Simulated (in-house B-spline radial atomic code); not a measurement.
# Mn¹⁰⁺: ionisation energy by several methods

How far do functionals differ on the ionisation energy of Mn¹⁰⁺? Each run solves Mn¹⁰⁺ and then the next ion ([Ne] 3s2 3p2).

Method: Dirac-Coulomb, several functionals; spherical all-electron atom at the radial basis limit. Code: in-house B-spline radial atomic code version 1.

### Step 1. The system

- element: manganese (Z = 25)
- charge: +10
- electrons: 15
- configuration: [Ne] 3s2 3p3
- nucleus: Fermi, rms radius 3.706 fm

Outer shells as boxes (Hund's rule):

[Ne] 3s2 3p3
```
[Ne] core
3s [↑↓]
3p [↑ ][↑ ][↑ ]
```

The boxes only draw the filling; these runs are spin-restricted and spherical.

### Step 2. AM05, a GGA

The run's settings:

```ini
Z = 25
electrons = 15.0
configuration = [Ne] 3s2 3p3
hamiltonian = dirac
method = am05
spin_polarised = False
nucleus = fermi
rms_radius = 3.7057
mass_number = 55
atomic_mass = 54.93804304
speed_of_light = 137.035999084
```

Results of the run (chosen fields of its result record, rounded):

```text
{
  "status": "converged",
  "scf [iteration, energy, orbital gradient]": [
    [1, -1109.87601556, 1.3],
    [2, -1116.7919468, 0.296],
    [3, -1117.15984742, 0.113],
    [4, -1117.21438774, 0.0428],
    [5, -1117.22307607, 0.0106],
    [6, -1117.2236258, 5.69e-05],
    [7, -1117.22362584, 2.94e-06],
    [8, -1117.22362584, 4.18e-08]
  ],
  "energy [hartree]": {"total": -1117.22362584, "kinetic": 1131.98272961, "nuclear": -2527.46493574, "coulomb": 320.592373213, "xc": -42.3337929238},
  "breit [hartree]": {"gaunt": 0.4393416, "retardation": -0.03751956, "frequency_dependence": -0.0009245127},
  "qed [hartree]": {"self_energy": 0.2975138, "uehling": -0.02460601, "wichmann_kroll": 0.0001393012},
  "recoil [hartree]": 0.008875564,
  "total_with_corrections [hartree]": -1116.54080565,
  "orbitals [hartree, bohr; first row names the columns]": [
    ["name", "occ", "eps", "<r>", "<r^2>", "<1/r>", "r_max", "density_at_nucleus", "small_component", "breit_shift", "self_energy", "hyperfine_A/g_I (MHz)"],
    ["1s1/2", 2.0, -245.26301, 0.060984, 0.0050012, 24.892, 0.039926, 5858.6, 0.0080477, 0.2697, 0.13205, 3994100.0],
    ["2s1/2", 2.0, -36.594169, 0.27807, 0.091253, 5.3441, 0.23239, 547.74, 0.0014758, 0.025078, 0.013149, 370680.0],
    ["2p1/2", 2.0, -32.74965, 0.24359, 0.072917, 5.2882, 0.18627, 2.7452, 0.0014568, 0.038253, -0.00028455, 110470.0],
    ["2p3/2", 4.0, -32.363147, 0.24647, 0.074513, 5.202, 0.18867, "-", 0.0014384, 0.028171, 0.00059551, 20851.0],
    ["3s1/2", 2.0, -11.006327, 0.75492, 0.6484, 1.8996, 0.6918, 103.07, 0.00041727, 0.0045511, 0.0025373, 69692.0],
    ["3p1/2", 1.0, -9.837051, 0.75553, 0.658, 1.8262, 0.68405, 0.54521, 0.00039315, 0.006519, -2.5713e-05, 19535.0],
    ["3p3/2", 2.0, -9.7686873, 0.76064, 0.6667, 1.8082, 0.68915, "-", 0.00038979, 0.0046346, 0.00012982, 3700.3]
  ],
  "sum_r [bohr^k]": {"-1": 101.0987, "1": 5.937806, "2": 3.924579},
  "density_at_nucleus [bohr^-3]": 13024.75,
  "radius_at_0.001 [bohr]": 1.844,
  "radius_enclosing [bohr]": {"0.5": 0.2788, "0.9": 0.873, "0.99": 1.328},
  "slater [hartree]": {
    "F0(3s1/2,3s1/2)": 1.1894,
    "F0(3s1/2,3p1/2)": 1.189,
    "G1(3s1/2,3p1/2)": 0.78785,
    "F0(3s1/2,3p3/2)": 1.185,
    "G1(3s1/2,3p3/2)": 0.78679,
    "F0(3p1/2,3p1/2)": 1.1903,
    "F0(3p1/2,3p3/2)": 1.1863,
    "G2(3p1/2,3p3/2)": 0.60261,
    "F0(3p3/2,3p3/2)": 1.1823,
    "F2(3p3/2,3p3/2)": 0.60117
  },
  "ionisation_energy [hartree]": 10.3315593,
  "ionisation_energy_with_corrections [hartree]": 10.3283792
}
```

Run time: 1.1 s. Hardware: 1 thread, shared host.

The run also solves the next ion with the same method; the record keeps the difference, ionisation_energy. radius_at_0.001 is where the density falls to 0.001 electrons per bohr³.

Radial density 4πr²n(r) and radial functions P(r) = rR(r):

| r (bohr) | 4πr²n | 3s1/2 | 3p3/2 |
| --- | --- | --- | --- |
| 0.00378 | 1.718 | 0.1158 | 0.0030 |
| 0.00534 | 3.134 | 0.1562 | 0.0058 |
| 0.00754 | 5.534 | 0.2070 | 0.0112 |
| 0.0106 | 9.283 | 0.2666 | 0.0212 |
| 0.0150 | 14.76 | 0.3321 | 0.0400 |
| 0.0212 | 21.44 | 0.3902 | 0.0738 |
| 0.0300 | 27.57 | 0.4174 | 0.1322 |
| 0.0423 | 30.13 | 0.3772 | 0.2252 |
| 0.0598 | 27.51 | 0.2256 | 0.3615 |
| 0.0844 | 23.33 | -0.0589 | 0.5287 |
| 0.119 | 24.94 | -0.4267 | 0.6749 |
| 0.168 | 31.66 | -0.7063 | 0.6884 |
| 0.238 | 30.09 | -0.6220 | 0.4195 |
| 0.336 | 16.62 | -0.0175 | -0.1790 |
| 0.474 | 8.359 | 0.8407 | -0.8930 |
| 0.669 | 8.718 | 1.3101 | -1.2665 |
| 0.945 | 5.086 | 1.0135 | -1.0057 |
| 1.34 | 0.8598 | 0.3945 | -0.4301 |
| 1.89 | 0.03167 | 0.0684 | -0.0871 |
| 2.66 | 0.0001550 | 0.0040 | -0.0065 |

Clear maxima of the radial density (full grid of the record): 0.042, 0.20, 0.67 bohr.

X-ray form factor of the spherical density:

| sinθ/λ (1/Å) | f (electrons) |
| --- | --- |
| 0 | 15.000 |
| 0.1 | 14.716 |
| 0.2 | 13.927 |
| 0.3 | 12.793 |
| 0.4 | 11.514 |
| 0.6 | 9.166 |
| 0.8 | 7.522 |
| 1 | 6.438 |
| 1.4 | 4.842 |
| 1.8 | 3.497 |
| 2.5 | 2.033 |
| 4 | 1.171 |
| 6 | 0.770 |

### Step 3. PBE, a GGA

The settings differ from step 2 so:

```diff
@@ -4,3 +4,3 @@
 hamiltonian = dirac
-method = am05
+method = pbe,pbe
 spin_polarised = False
```

From the record:

```text
{
  "status": "converged",
  "iterations": 8,
  "energy [hartree]": {"total": -1119.19529401, "kinetic": 1134.39712251, "nuclear": -2530.05152295, "coulomb": 320.802081547, "xc": -44.3429751122},
  "breit [hartree]": {"gaunt": 0.4406089, "retardation": -0.03757084, "frequency_dependence": -0.0009279693},
  "qed [hartree]": {"self_energy": 0.2987296, "uehling": -0.02470822, "wichmann_kroll": 0.0001398635},
  "recoil [hartree]": 0.008894293,
  "total_with_corrections [hartree]": -1118.5101284,
  "orbitals [hartree, bohr; first row names the columns]": [
    ["name", "occ", "eps", "<r>"],
    ["1s1/2", 2.0, -245.77108, 0.060898],
    ["2s1/2", 2.0, -36.658515, 0.27765],
    ["2p1/2", 2.0, -32.78168, 0.24339],
    ["2p3/2", 4.0, -32.394166, 0.24627],
    ["3s1/2", 2.0, -11.020826, 0.75461],
    ["3p1/2", 1.0, -9.8428296, 0.75592],
    ["3p3/2", 2.0, -9.7746014, 0.76104]
  ],
  "sum_r [bohr^k]": {"-1": 101.2022, "1": 5.936151, "2": 3.924503},
  "ionisation_energy [hartree]": 10.3368757,
  "ionisation_energy_with_corrections [hartree]": 10.3336883
}
```

Run time: 1 s. Hardware: 1 thread, shared host.

### Step 4. OLYP, a GGA

The settings differ from step 3 so:

```diff
@@ -4,3 +4,3 @@
 hamiltonian = dirac
-method = pbe,pbe
+method = optx,lyp
 spin_polarised = False
```

From the record:

```text
{
  "status": "converged",
  "iterations": 8,
  "energy [hartree]": {"total": -1119.57542317, "kinetic": 1134.73647377, "nuclear": -2530.56344345, "coulomb": 320.998996093, "xc": -44.7474495776},
  "breit [hartree]": {"gaunt": 0.4407515, "retardation": -0.03759321, "frequency_dependence": -0.0009282023},
  "qed [hartree]": {"self_energy": 0.2984403, "uehling": -0.02468368, "wichmann_kroll": 0.000139734},
  "recoil [hartree]": 0.008896688,
  "total_with_corrections [hartree]": -1118.89040001,
  "orbitals [hartree, bohr; first row names the columns]": [
    ["name", "occ", "eps", "<r>"],
    ["1s1/2", 2.0, -245.77173, 0.060905],
    ["2s1/2", 2.0, -36.726612, 0.27728],
    ["2p1/2", 2.0, -32.853681, 0.24309],
    ["2p3/2", 4.0, -32.4658, 0.24595],
    ["3s1/2", 2.0, -11.045345, 0.754],
    ["3p1/2", 1.0, -9.8614828, 0.75574],
    ["3p3/2", 2.0, -9.7936901, 0.76082]
  ],
  "sum_r [bohr^k]": {"-1": 101.2227, "1": 5.93176, "2": 3.919036},
  "ionisation_energy [hartree]": 10.3542024,
  "ionisation_energy_with_corrections [hartree]": 10.3510101
}
```

Wall time 1.1 s (1 thread, shared host).

### Step 5. LDA (VWN5)

The settings differ from step 4 so:

```diff
@@ -4,3 +4,3 @@
 hamiltonian = dirac
-method = optx,lyp
+method = lda,vwn
 spin_polarised = False
```

From the record:

```text
{
  "status": "converged",
  "iterations": 8,
  "energy [hartree]": {"total": -1116.97991487, "kinetic": 1131.62651239, "nuclear": -2527.10833207, "coulomb": 320.58573538, "xc": -42.0838305763},
  "breit [hartree]": {"gaunt": 0.4392509, "retardation": -0.03755486, "frequency_dependence": -0.0009249772},
  "qed [hartree]": {"self_energy": 0.2972689, "uehling": -0.02458513, "wichmann_kroll": 0.0001391854},
  "recoil [hartree]": 0.008870888,
  "total_with_corrections [hartree]": -1116.29744998,
  "orbitals [hartree, bohr; first row names the columns]": [
    ["name", "occ", "eps", "<r>"],
    ["1s1/2", 2.0, -245.22542, 0.061005],
    ["2s1/2", 2.0, -36.589963, 0.27832],
    ["2p1/2", 2.0, -32.763688, 0.24367],
    ["2p3/2", 4.0, -32.377023, 0.24656],
    ["3s1/2", 2.0, -11.005139, 0.75508],
    ["3p1/2", 1.0, -9.8443922, 0.75518],
    ["3p3/2", 2.0, -9.7755081, 0.76036]
  ],
  "sum_r [bohr^k]": {"-1": 101.0845, "1": 5.938305, "2": 3.926317},
  "ionisation_energy [hartree]": 10.3397368,
  "ionisation_energy_with_corrections [hartree]": 10.3365528
}
```

Wall time 1.5 s (1 thread, shared host).

### Step 6. BP86, a GGA

The settings differ from step 5 so:

```diff
@@ -4,3 +4,3 @@
 hamiltonian = dirac
-method = lda,vwn
+method = b88,p86
 spin_polarised = False
```

From the record:

```text
{
  "status": "converged",
  "iterations": 8,
  "energy [hartree]": {"total": -1119.57356952, "kinetic": 1134.82275825, "nuclear": -2530.55150884, "coulomb": 320.886252291, "xc": -44.7310712296},
  "breit [hartree]": {"gaunt": 0.4408447, "retardation": -0.03759284, "frequency_dependence": -0.0009288242},
  "qed [hartree]": {"self_energy": 0.2988853, "uehling": -0.02472121, "wichmann_kroll": 0.000139935},
  "recoil [hartree]": 0.008897101,
  "total_with_corrections [hartree]": -1118.88804537,
  "orbitals [hartree, bohr; first row names the columns]": [
    ["name", "occ", "eps", "<r>"],
    ["1s1/2", 2.0, -245.85911, 0.060887],
    ["2s1/2", 2.0, -36.671702, 0.27762],
    ["2p1/2", 2.0, -32.793747, 0.24336],
    ["2p3/2", 4.0, -32.405971, 0.24624],
    ["3s1/2", 2.0, -11.026988, 0.75417],
    ["3p1/2", 1.0, -9.84856, 0.75524],
    ["3p3/2", 2.0, -9.7802089, 0.76033]
  ],
  "sum_r [bohr^k]": {"-1": 101.2222, "1": 5.932937, "2": 3.918095},
  "ionisation_energy [hartree]": 10.3430943,
  "ionisation_energy_with_corrections [hartree]": 10.3399055
}
```

It took 1 s on 1 thread, shared host.

### Step 7. LDA (PW92)

The settings differ from step 6 so:

```diff
@@ -4,3 +4,3 @@
 hamiltonian = dirac
-method = b88,p86
+method = lda,pw
 spin_polarised = False
```

From the record:

```text
{
  "status": "converged",
  "iterations": 8,
  "energy [hartree]": {"total": -1116.97320391, "kinetic": 1131.62581834, "nuclear": -2527.1069861, "coulomb": 320.585030677, "xc": -42.0770668233},
  "breit [hartree]": {"gaunt": 0.4392509, "retardation": -0.03755484, "frequency_dependence": -0.0009249781},
  "qed [hartree]": {"self_energy": 0.2972689, "uehling": -0.02458513, "wichmann_kroll": 0.0001391854},
  "recoil [hartree]": 0.008870824,
  "total_with_corrections [hartree]": -1116.29073906,
  "orbitals [hartree, bohr; first row names the columns]": [
    ["name", "occ", "eps", "<r>"],
    ["1s1/2", 2.0, -245.22511, 0.061005],
    ["2s1/2", 2.0, -36.589511, 0.27832],
    ["2p1/2", 2.0, -32.763246, 0.24367],
    ["2p3/2", 4.0, -32.37658, 0.24656],
    ["3s1/2", 2.0, -11.004718, 0.75508],
    ["3p1/2", 1.0, -9.8439746, 0.75519],
    ["3p3/2", 2.0, -9.7750921, 0.76037]
  ],
  "sum_r [bohr^k]": {"-1": 101.0844, "1": 5.938344, "2": 3.926392},
  "ionisation_energy [hartree]": 10.3393213,
  "ionisation_energy_with_corrections [hartree]": 10.3361374
}
```

It took 0.99 s on 1 thread, shared host.

### Step 8. All methods side by side

| method | rung | total energy (hartree) | ΔSCF (eV) | with Breit, QED, recoil (eV) | −ε highest (eV) | corrected ΔSCF less tabulated (eV) |
| --- | --- | --- | --- | --- | --- | --- |
| LDA (VWN5) | LDA | -1116.9799 | 281.36 | 281.27 | 266.01 (3p3/2) | -4.83 |
| LDA (PW92) | LDA | -1116.9732 | 281.35 | 281.26 | 265.99 (3p3/2) | -4.84 |
| AM05 | GGA | -1117.2236 | 281.14 | 281.05 | 265.82 (3p3/2) | -5.05 |
| PBE | GGA | -1119.1953 | 281.28 | 281.19 | 265.98 (3p3/2) | -4.91 |
| OLYP | GGA | -1119.5754 | 281.75 | 281.67 | 266.50 (3p3/2) | -4.43 |
| BP86 | GGA | -1119.5736 | 281.45 | 281.36 | 266.13 (3p3/2) | -4.74 |

**Reading.** Tables give 286.1 ± 0.5 eV (semi-empirical; NIST Atomic Spectra Database) for the ionisation energy. OLYP misses by -4.43 eV, the least, and AM05 by -5.05 eV (1.8 %), the most. All methods miss on the same side by much the same amount, which points to something that they share. PBE is off by -4.91 eV. Open shells are averaged (over orientations, and over spins where the run is restricted), while tables refer to the lowest levels. For the semilocal functionals minus the highest level recovers only 95 % of their own ΔSCF value, a mark of self-interaction.

Cost against accuracy (CPU time on one thread of a shared host; * marks runs that also wrote radial tables):

| method | CPU time | miss (eV) |
| --- | --- | --- |
| LDA (PW92) | 0.99 s | -4.84 |
| BP86 | 1 s | -4.74 |
| PBE* | 1 s | -4.91 |
| AM05* | 1.1 s | -5.05 |
| OLYP* | 1.1 s | -4.43 |
| LDA (VWN5) | 1.5 s | -4.83 |
